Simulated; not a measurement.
# YTe: magnetic order and moments

The task, for YTe: sweep the held total moment.

Computed with an electronic-structure code (DFT PBEsol, scalar-relativistic, plane waves, PAW, unless a step's input says otherwise).

### Step 1. Starting point

It takes space group P-6m2 (No. 187, hexagonal). Conventional cell: a = 4.109 Å, b = 4.109 Å, c = 4.062 Å, α = 90.00°, β = 90.00°, γ = 120.00°. Y (site symmetry -6m2) has 6 Te at 3.12 Å as nearest neighbours. Te (site symmetry -6m2) has 6 Y at 3.12 Å as nearest neighbours.

Structure file:

```xyz
2
Lattice="4.1091 0.0000 0.0000 -2.0545 3.5586 0.0000 0.0000 0.0000 4.0617" Properties=species:S:1:pos:R:3 pbc="T T T"
Y     0.0000    2.3724    0.0000
Te    2.0545    1.1862    2.0308
```

The structure comes from the Materials Project (structure only); it is used as listed.

### Step 2. The base input

File input.yaml:

```yaml
crystal:
  lattice:
    - [4.1090938522, 0.0, 0.0]
    - [-2.0545469261, 3.5585796626, 0.0]
    - [0.0, 0.0, 4.06166601]
  atoms:
    - { symbol: "Y", position: [0.33333333, 0.66666667, 0.0], spin: 0.31 }
    - { symbol: Te, position: [0.66666667, 0.33333333, 0.5] }
basis:
  ecutwfc: 420
kpoints:
  mp_grid: { grid: [12, 12, 10] }
hamiltonian:
  xc: pbesol
scf:
  occupations: { method: gaussian, width: 0.1 }
output:
  forces: true
  stress: true
  eigenvalues: true
  populations: true
magnetization:
  spin_polarized: true
```

It was run beforehand and gave: -5349.6565 eV/atom at zero smearing, pressure -2.81 GPa, largest force 0.000 eV/Å, no gap on the mesh, site moments Y +0.27 μB, in 13 SCF cycles and 34 s.

### Step 3. Held total moment set to 0 μB

File input.yaml:

```yaml
crystal:
  lattice:
    - [4.1090938522, 0.0, 0.0]
    - [-2.0545469261, 3.5585796626, 0.0]
    - [0.0, 0.0, 4.06166601]
  atoms:
    - { symbol: "Y", position: [0.3333333333, 0.6666666667, 0.0] }
    - { symbol: Te, position: [0.6666666667, 0.3333333333, 0.5] }
basis:
  ecutwfc: 420
kpoints:
  mp_grid: { grid: [12, 12, 10] }
hamiltonian:
  xc: pbesol
scf:
  occupations: { method: gaussian, width: 0.1 }
  lower_state_search: "off"
output:
  forces: true
  stress: true
  eigenvalues: true
magnetization:
  spin_polarized: true
  initial_magnetization: 0.0
  spin_locking: { lock_magnetization: hard }
```

The run is started by

```console
dft run input.yaml --threads 1 --pin off --max-ram 2560MiB --backend cpu --events-out ev --progress --plain --runs-dir out
```

The program printed, cut to the lines that bear on the results:

```text
Warning: output.stress: scf.convergence.dr2_threshold = 1e-7 eV (the SCF's general default) is looser than the 2e-10 eV advised for a printed stress (1e-10 eV for each atom of the cell: 2). What an SCF threshold leaves in a stress goes as its square root, and in the free energy as the [...]
Warning: RAYON_NUM_THREADS=1 ignored (pool sized by the plan → 1); use --threads N
[...]
Pseudopotentials: kind: paw
Pseudopotential: Y, paw, valence charge 11, recommended cutoff 420 eV (normal), Y.paw
Pseudopotential: Te, paw, valence charge 16, recommended cutoff 420 eV (normal), Te.paw
Functional definition: PBEsol
[...]
Crystal: 2 atoms, lattice volume = 59.392 Å³
Basis set: ecut = 420 eV, 1177 PW (Γ), exchange–correlation on 60×60×60 points (8 copies of the dense FFT grid, shifted against one another)
Bands: 18, of which v1, the nominal top of the filled ones, is band 14 counted from 1 (13 counted from 0)
Symmetry: 12 space group operations
Space group: P-6m2 (ITA 187), of the structure as read, at distance tolerance 3.9e-5 Å
k-points: 114 of 1440 (time reversal used)
[...]
SCF iter   1: F=—  HF=-10699.753775 eV  |F-HF|=—  |Δ(HF+E_count)|=         —  Δρ=1.66e-2 (↑1.66e-2 ↓1.66e-2)  dr2=1.39e0  dr2_m=0.00e0  M=0.000 μB ∫|m|=0.000 μB  β_m=0.30  ethr=3.10e-3  ⟨swp⟩=5.9  Hψ=11231  notcnv=0
[...]
spin=Collinear: Kerker preconditioning applied to the charge; magnetization (m = ρ↑ − ρ↓) channel mixes plain (no charge-response kernel on spin).
[...]
SCF iter   8: F=-10699.287411 eV  HF=-10699.287411 eV  |F-HF|=1.37e-9  |Δ(HF+E_count)|=   4.26e-8  Δρ=2.40e-6 (↑2.40e-6 ↓2.40e-6)  dr2=1.40e-8  dr2_m=0.00e0  M=0.000 μB ∫|m|=0.000 μB  ethr=3.70e-10  ⟨swp⟩=6.9  Hψ=9085  notcnv=0
[...]
SCF converged after 8 iterations
Stability checked in part: among states of this total moment the steps that led to this state did not find it unstable. No probe was made; neither looks for a lower state of another moment (fixed_total_moment; see scf.lower_state_search)
Magnetization: 0.0000 μB (13.5000 up, 13.5000 down)
Absolute magnetization: 0.0000 μB (∫|ρ↑−ρ↓|)
Spin contamination: 0.0000 ħ² per cell (⟨S²⟩ above its minimum at these occupations)
Per-site moments (μB) at R_I (Å): [(0.0, 1.2881959668691598), (0.0, 1.2881959668691598)]
Free energy (F): -10699.287411 eV
[...]
E sigma→0 (E₀):  -10699.280712 eV
Entropy (-TS):   -0.013398 eV (-6.699 meV/atom)
Fermi energy:    10.859271 (↑ 10.859271, ↓ 10.859271) eV
[...]
--- Forces (eV/Å), atoms counted from 1 ---
  atom   1  Y     -0.00000000     0.00000000     0.00000000
  atom   2  Te     0.00000000     0.00000000     0.00000000
[...]
--- Stress (GPa, compression-positive) ---
       -2.669274       0.000000       0.000000
        0.000000      -2.669274       0.000000
        0.000000       0.000000      -3.314372
  P = ⅓ Tr σ = -2.8843 GPa (-28.843 kbar)
--- Band table (eV; the first three rows and the last of 228) ---
  k-point 0 ↑: bands = ["-32.2728", "-26.1962", "-26.1962", "-26.1916", "-26.1742", "-26.1742", "-12.2628", "-12.2557", "-12.2557", "-1.6075", "8.7145", "8.7145", "8.8724", "9.8000", "12.4258", "13.2760", "13.2760", "13.8473"]
[...]
```

It took 11 s on 1 thread of Arm Neoverse V2, shared host; peak memory 0.46 GiB.

This run gives -5349.6404 eV/atom at zero smearing, pressure -2.88 GPa and no gap on the mesh. The log warns that no starting moments were given.

### Step 4. Held total moment set to 0.25 μB

input.yaml: that of step 3 with these lines changed.

```diff
@@ -23,3 +23,3 @@
   spin_polarized: true
-  initial_magnetization: 0.0
+  initial_magnetization: 0.25
   spin_locking: { lock_magnetization: hard }
```

The run is started by

```console
dft run input.yaml --threads 1 --pin off --max-ram 2560MiB --backend cpu --events-out ev --progress --plain --runs-dir out
```

The program printed, cut to the lines that bear on the results:

```text
Warning: output.stress: scf.convergence.dr2_threshold = 1e-7 eV (the SCF's general default) is looser than the 2e-10 eV advised for a printed stress (1e-10 eV for each atom of the cell: 2). What an SCF threshold leaves in a stress goes as its square root, and in the free energy as the [...]
Warning: RAYON_NUM_THREADS=1 ignored (pool sized by the plan → 1); use --threads N
[...]
[... 4 set-up lines as earlier in the session ...]
[...]
Crystal: 2 atoms, lattice volume = 59.392 Å³
Basis set: ecut = 420 eV, 1177 PW (Γ), exchange–correlation on 60×60×60 points (8 copies of the dense FFT grid, shifted against one another)
Bands: 18, of which v1, the nominal top of the filled ones, is band 14 counted from 1 (13 counted from 0)
[... 2 set-up lines as earlier in the session ...]
[...]
Magnetization: 0.2500 μB (13.6250 up, 13.3750 down)
Absolute magnetization: 0.2615 μB (∫|ρ↑−ρ↓|, with the PAW one-centre terms)
Spin contamination: 0.0016 ħ² per cell (⟨S²⟩ above its minimum at these occupations)
Per-site moments (μB) at R_I (Å): [(0.09404643006957475, 1.2881959668691598), (-0.001098903214560556, 1.2881959668691598)]
Free energy (F): -10699.292178 eV
[...]
E sigma→0 (E₀):  -10699.285285 eV
Entropy (-TS):   -0.013787 eV (-6.893 meV/atom)
Fermi energy:    10.874959 (↑ 10.836062, ↓ 10.913857) eV
[...]
--- Forces (eV/Å), atoms counted from 1 ---
  atom   1  Y      0.00000000     0.00000000     0.00000000
  atom   2  Te     0.00000000     0.00000000     0.00000000
[...]
--- Stress (GPa, compression-positive) ---
       -2.650841       0.000000       0.000000
        0.000000      -2.650841       0.000000
        0.000000       0.000000      -3.372392
  P = ⅓ Tr σ = -2.8914 GPa (-28.914 kbar)
--- Band table (eV; the first three rows and the last of 228) ---
  k-point 0 ↑: bands = ["-32.2937", "-26.1922", "-26.1922", "-26.1872", "-26.1694", "-26.1694", "-12.2899", "-12.2899", "-12.2784", "-1.6149", "8.6865", "8.6865", "8.8571", "9.7098", "12.3412", "13.2447", "13.2447", "13.7851"]
[...]
```

Run time: 23 s. Hardware: 1 thread of Arm Neoverse V2, shared host; peak memory 0.5 GiB.

Result: -5349.6426 eV/atom at zero smearing, pressure -2.89 GPa and no gap on the mesh. Site moments in spheres: Y +0.09 μB; cell moment 0.25 μB.

### Step 5. Held total moment: 0.5 μB

input.yaml: that of step 4 with these lines changed.

```diff
@@ -23,3 +23,3 @@
   spin_polarized: true
-  initial_magnetization: 0.25
+  initial_magnetization: 0.5
   spin_locking: { lock_magnetization: hard }
```

The run is started by

```console
dft run input.yaml --threads 1 --pin off --max-ram 2560MiB --backend cpu --events-out ev --progress --plain --runs-dir out
```

The program printed, cut to the lines that bear on the results:

```text
Warning: output.stress: scf.convergence.dr2_threshold = 1e-7 eV (the SCF's general default) is looser than the 2e-10 eV advised for a printed stress (1e-10 eV for each atom of the cell: 2). What an SCF threshold leaves in a stress goes as its square root, and in the free energy as the [...]
Warning: RAYON_NUM_THREADS=1 ignored (pool sized by the plan → 1); use --threads N
[...]
[... 4 set-up lines as earlier in the session ...]
[...]
Crystal: 2 atoms, lattice volume = 59.392 Å³
Basis set: ecut = 420 eV, 1177 PW (Γ), exchange–correlation on 60×60×60 points (8 copies of the dense FFT grid, shifted against one another)
Bands: 18, of which v1, the nominal top of the filled ones, is band 14 counted from 1 (13 counted from 0)
[... 2 set-up lines as earlier in the session ...]
[...]
Magnetization: 0.5000 μB (13.7500 up, 13.2500 down)
Absolute magnetization: 0.5220 μB (∫|ρ↑−ρ↓|, with the PAW one-centre terms)
Spin contamination: 0.0027 ħ² per cell (⟨S²⟩ above its minimum at these occupations)
Per-site moments (μB) at R_I (Å): [(0.18972390465117822, 1.2881959668691598), (-0.0013029376821401541, 1.2881959668691598)]
Free energy (F): -10699.306545 eV
[...]
E sigma→0 (E₀):  -10699.301553 eV
Entropy (-TS):   -0.009986 eV (-4.993 meV/atom)
Fermi energy:    10.903125 (↑ 10.833166, ↓ 10.973084) eV
[...]
--- Forces (eV/Å), atoms counted from 1 ---
  atom   1  Y      0.00000000     0.00000000     0.00000000
  atom   2  Te     0.00000000     0.00000000     0.00000000
[...]
--- Stress (GPa, compression-positive) ---
       -2.621325       0.000000       0.000000
        0.000000      -2.621325       0.000000
        0.000000       0.000000      -3.464435
  P = ⅓ Tr σ = -2.9024 GPa (-29.024 kbar)
--- Band table (eV; the first three rows and the last of 228) ---
  k-point 0 ↑: bands = ["-32.3110", "-26.1823", "-26.1823", "-26.1771", "-26.1576", "-26.1576", "-12.3220", "-12.3220", "-12.2888", "-1.6190", "8.6611", "8.6611", "8.8432", "9.6251", "12.2704", "13.2164", "13.2164", "13.7286"]
[...]
```

Wall time 22 s (1 thread of Arm Neoverse V2, shared host); peak memory 0.51 GiB.

Result: -5349.6508 eV/atom at zero smearing, pressure -2.90 GPa and no gap on the mesh. Site moments in spheres: Y +0.19 μB; cell moment 0.50 μB.

### Step 6. Held total moment set to 0.75 μB

input.yaml: that of step 5 with these lines changed.

```diff
@@ -23,3 +23,3 @@
   spin_polarized: true
-  initial_magnetization: 0.5
+  initial_magnetization: 0.75
   spin_locking: { lock_magnetization: hard }
```

The run is started by

```console
dft run input.yaml --threads 1 --pin off --max-ram 2560MiB --backend cpu --events-out ev --progress --plain --runs-dir out
```

The program printed, cut to the lines that bear on the results:

```text
Warning: output.stress: scf.convergence.dr2_threshold = 1e-7 eV (the SCF's general default) is looser than the 2e-10 eV advised for a printed stress (1e-10 eV for each atom of the cell: 2). What an SCF threshold leaves in a stress goes as its square root, and in the free energy as the [...]
Warning: RAYON_NUM_THREADS=1 ignored (pool sized by the plan → 1); use --threads N
[...]
[... 4 set-up lines as earlier in the session ...]
[...]
Crystal: 2 atoms, lattice volume = 59.392 Å³
Basis set: ecut = 420 eV, 1177 PW (Γ), exchange–correlation on 60×60×60 points (8 copies of the dense FFT grid, shifted against one another)
Bands: 18, of which v1, the nominal top of the filled ones, is band 14 counted from 1 (13 counted from 0)
[... 2 set-up lines as earlier in the session ...]
[...]
Magnetization: 0.7500 μB (13.8750 up, 13.1250 down)
Absolute magnetization: 0.7770 μB (∫|ρ↑−ρ↓|, with the PAW one-centre terms)
Spin contamination: 0.0037 ħ² per cell (⟨S²⟩ above its minimum at these occupations)
Per-site moments (μB) at R_I (Å): [(0.29384394198710756, 1.2881959668691598), (0.0022631178937370503, 1.2881959668691598)]
Free energy (F): -10699.314884 eV
[...]
E sigma→0 (E₀):  -10699.312520 eV
Entropy (-TS):   -0.004726 eV (-2.363 meV/atom)
Fermi energy:    10.898670 (↑ 10.931460, ↓ 10.865880) eV
[...]
--- Forces (eV/Å), atoms counted from 1 ---
  atom   1  Y     -0.00000000     0.00000000     0.00000000
  atom   2  Te     0.00000000     0.00000000     0.00000000
[...]
--- Stress (GPa, compression-positive) ---
       -2.522300       0.000000       0.000000
       -0.000000      -2.522300       0.000000
        0.000000       0.000000      -3.252109
  P = ⅓ Tr σ = -2.7656 GPa (-27.656 kbar)
--- Band table (eV; the first three rows and the last of 228) ---
  k-point 0 ↑: bands = ["-32.3341", "-26.1740", "-26.1740", "-26.1690", "-26.1494", "-26.1494", "-12.3507", "-12.3507", "-12.3251", "-1.6289", "8.6365", "8.6365", "8.8315", "9.5392", "12.2022", "13.1800", "13.1800", "13.6790"]
[...]
```

It took 23 s on 1 thread of Arm Neoverse V2, shared host; peak memory 0.51 GiB.

Read-out: -5349.6563 eV/atom at zero smearing, pressure -2.77 GPa and no gap on the mesh. Site moments in spheres: Y +0.29 μB; cell moment 0.75 μB.

[end of part 1 of 2]
